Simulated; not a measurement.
# BaS: stress in a strained cell

Aim: deform BaS (equal xx and yy strain of -3 %) and compute stress, forces and field gradients with LAPW, PAW and all-electron datasets made for the crystal.

Computed with an electronic-structure code (DFT PBEsol, scalar-relativistic, unless a step's input says otherwise).

## Step 1: The system as given

The structure is cubic, space group Fm-3m (No. 225). Conventional cell: a = 6.388 Å, b = 6.388 Å, c = 6.388 Å, α = 90.00°, β = 90.00°, γ = 90.00°. Ba (site symmetry m-3m) is surrounded by 6 S at 3.19 Å. Around S (site symmetry m-3m) lie 6 Ba at 3.19 Å.

As a file:

```cif
data_structure
_symmetry_space_group_name_H-M 'Fm-3m'
_symmetry_Int_Tables_number 225
_cell_length_a 6.3875
_cell_length_b 6.3875
_cell_length_c 6.3875
_cell_angle_alpha 90.000
_cell_angle_beta 90.000
_cell_angle_gamma 90.000
_cell_volume 260.61
loop_
_atom_site_label
_atom_site_type_symbol
_atom_site_symmetry_multiplicity
_atom_site_Wyckoff_symbol
_atom_site_fract_x
_atom_site_fract_y
_atom_site_fract_z
_atom_site_occupancy
Ba1 Ba 4 a 0.00000 0.00000 0.00000 1
S1 S 4 b 0.50000 0.00000 0.00000 1
```

The file gives the conventional cell by its symmetry; the runs use the cell typed in the input.

Atoms are numbered in the order of the input: Ba1, S2.

## Step 2: The deformed structure

Space group Fm-3m before, I4/mmm after.

## Step 3: Full-potential LAPW

The input, input.yaml:

```yaml
crystal:
  lattice:
    - [0.0, 3.0979375, 3.19375]
    - [3.0979375, 0.0, 3.19375]
    - [3.0979375, 3.0979375, 0.0]
  atoms:
    - { symbol: Ba, position: [0.0, 0.0, 0.0] }
    - { symbol: S, position: [0.5, 0.5, 0.5] }
kpoints:
  mp_grid: { grid: [8, 8, 8] }
  band_path:
    path:
      - [0.0, 0.0, 0.0]
      - [0.0, 0.5, 0.5]
      - [0.25, 0.75, 0.5]
      - [0.0, 0.5, 0.0]
      - [0.0, 0.0, 0.0]
      - [0.5, 0.5, 0.0]
      - [0.3676125, 0.6323875, 0.0]
      - [-0.3676125, 0.3676125, 0.0]
      - [0.0, 0.0, 0.0]
    npoints: 5
scf:
  occupations: { method: fermi_dirac, width: 0.02 }
hamiltonian:
  xc: pbesol
  pseudopotentials: { kind: all_electron, lapw: { basis_error: 0.00025 } }
output:
  forces: true
  stress: true
  eigenvalues: true
```

Run with:

```bash
$ dft run input.yaml --threads 1 --pin off --max-ram 3072MiB --backend cpu --events-out ev --progress --plain --runs-dir out
```

What it wrote, shortened:

```text
LAPW: plane waves up to 6.683 Å⁻¹, error target 2.5e-4 eV per atom; small_component_spin mean_spin; S in spheres of 1.464 Å, 14 of its electrons in bands, Dirac shells []; Ba in spheres of 1.634 Å, 28 of its electrons in bands, Dirac shells []
[...]
Pseudopotentials: kind: all_electron
Pseudopotential: Ba, LAPW, valence charge 28, Koelling and Harmon's equation, gaussian nucleus
Pseudopotential: S, LAPW, valence charge 14, Koelling and Harmon's equation, gaussian nucleus
Functional definition: PBEsol
[...]
Crystal: 2 atoms, lattice volume = 61.302 Å³
Basis set: ecut = 170.15377033082024 eV, 315 PW (Γ), exchange–correlation at level 2
Bands: 26, of which v1, the nominal top of the filled ones, is band 21 counted from 1 (20 counted from 0)
Symmetry: 16 space group operations
Space group: I4/mmm (ITA 139), of the structure as read, at distance tolerance 3.9e-5 Å
k-points: 59 of 512
[...]
SCF iter   1: F=—  HF=-232135.563722 eV  |F-HF|=—  |Δ(HF+E_count)|=         —  Δρ=2.76e-2  dr2=1.08e0  ethr=2.57e-3  ⟨swp⟩=2.0  Hψ=9858  notcnv=0
[...]
the basis was enlarged: its passes take 344.7 KiB over the memory plan, 1 of 1 planned eigensolver slots
[...]
SCF iter   7: F=-232135.169163 eV  HF=-232135.169163 eV  |F-HF|=1.04e-8  |Δ(HF+E_count)|=   6.81e-7  Δρ=2.52e-6  dr2=3.39e-9  ethr=6.48e-10  ⟨swp⟩=3.0  Hψ=5337  notcnv=0
[...]
NSCF: frozen V_eff on 41 k-points
SCF converged after 7 iterations
Free energy (F): -232135.169163 eV
[...]
E sigma→0 (E₀):  -232135.169163 eV
Fermi energy:    9.445699 eV
[...]
--- Forces (eV/Å), atoms counted from 1 ---
  atom   1  Ba    -0.00000000     0.00000000     0.00000000
  atom   2  S     -0.00000000    -0.00000000    -0.00000000
[...]
--- Stress (GPa, compression-positive) ---
        2.863196       0.000000      -0.000000
        0.000000       2.863196      -0.000000
       -0.000000      -0.000000      -0.128529
  P = ⅓ Tr σ = 1.8660 GPa (18.660 kbar)
--- Band table (eV; the first three rows and the last of 59) ---
  k-point 0: bands = ["-226.7260", "-194.2410", "-163.9474", "-163.9405", "-163.9405", "-139.2968", "-139.2874", "-139.2874", "-72.8782", "-72.8782", "-72.8731", "-72.8721", "-72.8645", "-17.2689", "-2.3124", "-2.3124", "-2.2969", "-1.9278", "8.3668", "8.4789", "8.4789", "12.1755", [...]
[...]
```

It took 8.3 s on 1 thread of Intel Xeon 6975P-C (Granite Rapids), shared host; peak memory 0.38 GiB.

Result: pressure 1.87 GPa; gap 1.93 eV, indirect from Γ to X.

## Step 4: PAW with frozen cores

The input, input.yaml:

```yaml
crystal:
  lattice:
    - [0.0, 3.0979375, 3.19375]
    - [3.0979375, 0.0, 3.19375]
    - [3.0979375, 3.0979375, 0.0]
  atoms:
    - { symbol: Ba, position: [0.0, 0.0, 0.0] }
    - { symbol: S, position: [0.5, 0.5, 0.5] }
kpoints:
  mp_grid: { grid: [8, 8, 8] }
scf:
  occupations: { method: fermi_dirac, width: 0.02 }
hamiltonian:
  xc: pbesol
  pseudopotentials: { kind: paw }
output:
  forces: true
  stress: true
  eigenvalues: true
  efg: { contact_densities: true }
  write_density: true
  write_potential: true
  elf: true
  volumetric_format: npy
```

Run with:

```bash
$ dft run input.yaml --threads 1 --pin off --max-ram 3072MiB --backend cpu --events-out ev --progress --plain --runs-dir out
```

What it wrote, shortened:

```text
Ba: output.efg is read without spin–orbit coupling, which moves field gradients at and beside such atoms by some per cent and up to a factor of two; PAW files take it under magnetization.noncollinear and magnetization.spin_orbit
[...]
Pseudopotentials: kind: paw
Pseudopotential: Ba, paw, valence charge 10, recommended cutoff 420 eV (normal)
Pseudopotential: S, paw, valence charge 6, recommended cutoff 420 eV (normal)
Functional definition: PBEsol
[...]
Crystal: 2 atoms, lattice volume = 61.302 Å³
Basis set: ecut = 420 eV, 1227 PW (Γ), exchange–correlation on 60×60×60 points (8 copies of the dense FFT grid, shifted against one another)
Bands: 12, of which v1, the nominal top of the filled ones, is band 8 counted from 1 (7 counted from 0)
Symmetry: 16 space group operations
Space group: I4/mmm (ITA 139), of the structure as read, at distance tolerance 3.9e-5 Å
k-points: 59 of 512
[...]
Fermi energy:    7.275590 eV
[...]
--- Forces (eV/Å), atoms counted from 1 ---
  atom   1  Ba    -0.00000000     0.00000000     0.00000000
  atom   2  S      0.00000000    -0.00000000    -0.00000000
[...]
--- Stress (GPa, compression-positive) ---
        2.864173       0.000000      -0.000000
        0.000000       2.864173      -0.000000
       -0.000000      -0.000000      -0.127599
  P = ⅓ Tr σ = 1.8669 GPa (18.669 kbar)
--- PAW observables at the nuclei: V_zz in 10²¹ V/m², potentials from the cell's mean, atoms counted from 1 ---
  atom   1  Ba V_zz =    +4.030678   η = 0.0000   by run symmetry: allowed
            electrostatic potential = -9622.963260 V   contact ρ = 2062640.906786 e/Å³
  atom   2  S  V_zz =    +1.197701   η = 0.0000   by run symmetry: allowed
            electrostatic potential = -1635.703240 V   contact ρ = 19698.678609 e/Å³
--- Band table (eV; the first three rows and the last of 59) ---
  k-point 0: bands = ["-19.4374", "-4.4812", "-4.4812", "-4.4660", "-4.0978", "6.1969", "6.3092", "6.3092", "10.0051", "10.0232", "10.2390", "10.2390"]
[...]
```

Run time: 3 s. Hardware: 1 thread of Intel Xeon 6975P-C (Granite Rapids), shared host; peak memory 0.45 GiB.

Read from it: pressure 1.87 GPa; gap on the k mesh 1.93 eV; Vzz Ba1 4.03 (η = 0.00), S2 1.20 (η = 0.00) (10²¹ V/m²).

The fields are shown in the conventional cell of this run's space group, carried over from its grid by interpolation.

Density in a lattice plane of the grid's cell (edges 4.38 and 6.39 Å, at 0.000 of the third edge), which holds Ba and S.

Values in e/Å³, 12 rows by 8 columns:
```
1.22 1.28 0.35 0.05 0.03 0.05 0.35 1.28
0.65 0.39 0.10 0.03 0.02 0.03 0.10 0.39
0.16 0.11 0.05 0.02 0.02 0.02 0.05 0.11
0.46 0.31 0.12 0.04 0.02 0.04 0.12 0.31
1.06 0.91 0.29 0.07 0.03 0.07 0.29 0.91
0.02 1.09 0.42 0.09 0.04 0.09 0.42 1.09
1.06 0.91 0.29 0.07 0.03 0.07 0.29 0.91
0.46 0.31 0.12 0.04 0.02 0.04 0.12 0.31
0.16 0.11 0.05 0.02 0.02 0.02 0.05 0.11
0.65 0.39 0.10 0.03 0.02 0.03 0.10 0.39
1.22 1.28 0.35 0.05 0.03 0.05 0.35 1.28
0.19 1.27 0.58 0.07 0.04 0.07 0.58 1.27
```
Columns run along the first of these edges and rows up along the second, over one cell in 8 and 12 even steps from the bottom left corner. Atoms in the plane (fractional): Ba at (0.00, 0.00), S at (0.00, 0.50).

ELF in the same plane.

Ten even steps from '0' (0.00) to '9' (0.87):
```
1389830000038983
8999610000016999
9986200000002689
4431000000000134
1111000000000111
6665421000124566
9998752000257899
8999863000368999
2589973101379985
0179974101479971
2589973101379985
8999863000368999
9998752000257899
6665421000124566
1111000000000111
4431000000000134
9986200000002689
8999610000016999
1389830000038983
0069830000038960
```
Columns run along the first of these edges and rows up along the second, over one cell in 16 and 20 even steps from the bottom left corner. Atoms in the plane (fractional): Ba at (0.00, 0.00), S at (0.00, 0.50).

Both are smooth fields of the valence electrons: close to the nuclei they are not physical.

Maxima of ELF outside the ion cores: 0.87 in the shell around S, 0.8 Å from S.

## Step 5: Datasets made for this crystal

Changes to input.yaml since step 4:

```diff
@@ -14,3 +14,3 @@
   xc: pbesol
-  pseudopotentials: { kind: paw }
+  pseudopotentials: { kind: all_electron, datasets: crystal }
 output:
@@ -20,5 +20 @@
   efg: { contact_densities: true }
-  write_density: true
-  write_potential: true
-  elf: true
-  volumetric_format: npy
```

Run with:

```bash
$ dft run input.yaml --threads 1 --pin off --max-ram 3072MiB --backend cpu --events-out ev --progress --plain --runs-dir out
```

What it wrote, shortened:

```text
[...]
Ba: output.efg is read without spin–orbit coupling, which moves field gradients at and beside such atoms by some per cent and up to a factor of two; PAW files take it under magnetization.noncollinear and magnetization.spin_orbit
[...]
Pseudopotentials: kind: all_electron
Pseudopotential: Ba, paw, valence charge 10, recommended cutoff 260 eV (normal), Koelling and Harmon's equation, gaussian nucleus
Pseudopotential: S, paw, valence charge 6, recommended cutoff 260 eV (normal), Koelling and Harmon's equation, gaussian nucleus
Functional definition: PBEsol
[...]
Crystal: 2 atoms, lattice volume = 61.302 Å³
Basis set: ecut = 260 eV, 561 PW (Γ), exchange–correlation on 48×48×48 points (8 copies of the dense FFT grid, shifted against one another)
Bands: 12, of which v1, the nominal top of the filled ones, is band 8 counted from 1 (7 counted from 0)
Symmetry: 16 space group operations
[...]
--- Forces (eV/Å), atoms counted from 1 ---
  atom   1  Ba     0.00000000     0.00000000     0.00000000
  atom   2  S      0.00000000    -0.00000000    -0.00000000
[...]
--- Stress (GPa, compression-positive) ---
        2.862947       0.000000      -0.000000
        0.000000       2.862947      -0.000000
       -0.000000      -0.000000      -0.128495
  P = ⅓ Tr σ = 1.8658 GPa (18.658 kbar)
--- PAW observables at the nuclei: V_zz in 10²¹ V/m², potentials from the cell's mean, atoms counted from 1 ---
  atom   1  Ba V_zz =    +4.061338   η = 0.0000   by run symmetry: allowed
            electrostatic potential = -9620.604897 V   contact ρ = 2062258.385960 e/Å³
  atom   2  S  V_zz =    +1.195104   η = 0.0000   by run symmetry: allowed
            electrostatic potential = -1634.193221 V   contact ρ = 19716.616065 e/Å³
--- Band table (eV; the first three rows and the last of 59) ---
  k-point 0: bands = ["-17.2690", "-2.3125", "-2.3125", "-2.2970", "-1.9278", "8.3668", "8.4789", "8.4789", "12.1756", "12.1932"]
[...]
```

Run time: 4.9 s. Hardware: 1 thread of Intel Xeon 6975P-C (Granite Rapids), shared host; peak memory 0.5 GiB.

This run gives: pressure 1.87 GPa; gap on the k mesh 1.93 eV; Vzz Ba1 4.06 (η = 0.00), S2 1.20 (η = 0.00) (10²¹ V/m²).

## Step 6: Stress and forces compared

Stress (GPa, compression positive):

```
          method    xx    yy     zz    yz    xz    xy
            LAPW  2.86  2.86  -0.13  0.00  0.00  0.00
             PAW  2.86  2.86  -0.13  0.00  0.00  0.00
crystal datasets  2.86  2.86  -0.13  0.00  0.00  0.00
```

| method | pressure (GPa) | gap on the k mesh (eV) | Vzz Ba1 (10²¹ V/m²) | Vzz S2 (10²¹ V/m²) | SCF cycles, all passes |
| --- | --- | --- | --- | --- | --- |
| LAPW | 1.87 | 1.93 | – | – | 7 |
| PAW | 1.87 | 1.93 | 4.03 | 1.20 | 6 |
| crystal datasets | 1.87 | 1.93 | 4.06 | 1.20 | 8 |

## Step 7: What came out

| quantity | value |
| --- | --- |
| pressure | LAPW 1.87, PAW 1.87, crystal datasets 1.87 GPa |
| largest shear or deviatoric stress (LAPW) | 1.99 GPa |

The largest part of the stress beyond the pressure is 1.99 GPa in size, in the zz component; the atoms are carried along and not relaxed. No run of the undeformed cell stands beside it, so the pressure holds what the given cell had before the change. PAW: stress within 0.01 GPa of LAPW. Crystal datasets: stress within 0.01 GPa of LAPW. Spin-orbit coupling is left out, though the cell holds Ba; in elements this heavy it can shift bands and gaps by tenths of an eV.

The gaps are Kohn-Sham values of a semilocal functional, not quasiparticle or optical gaps. Such gaps usually fall short of the measured ones.
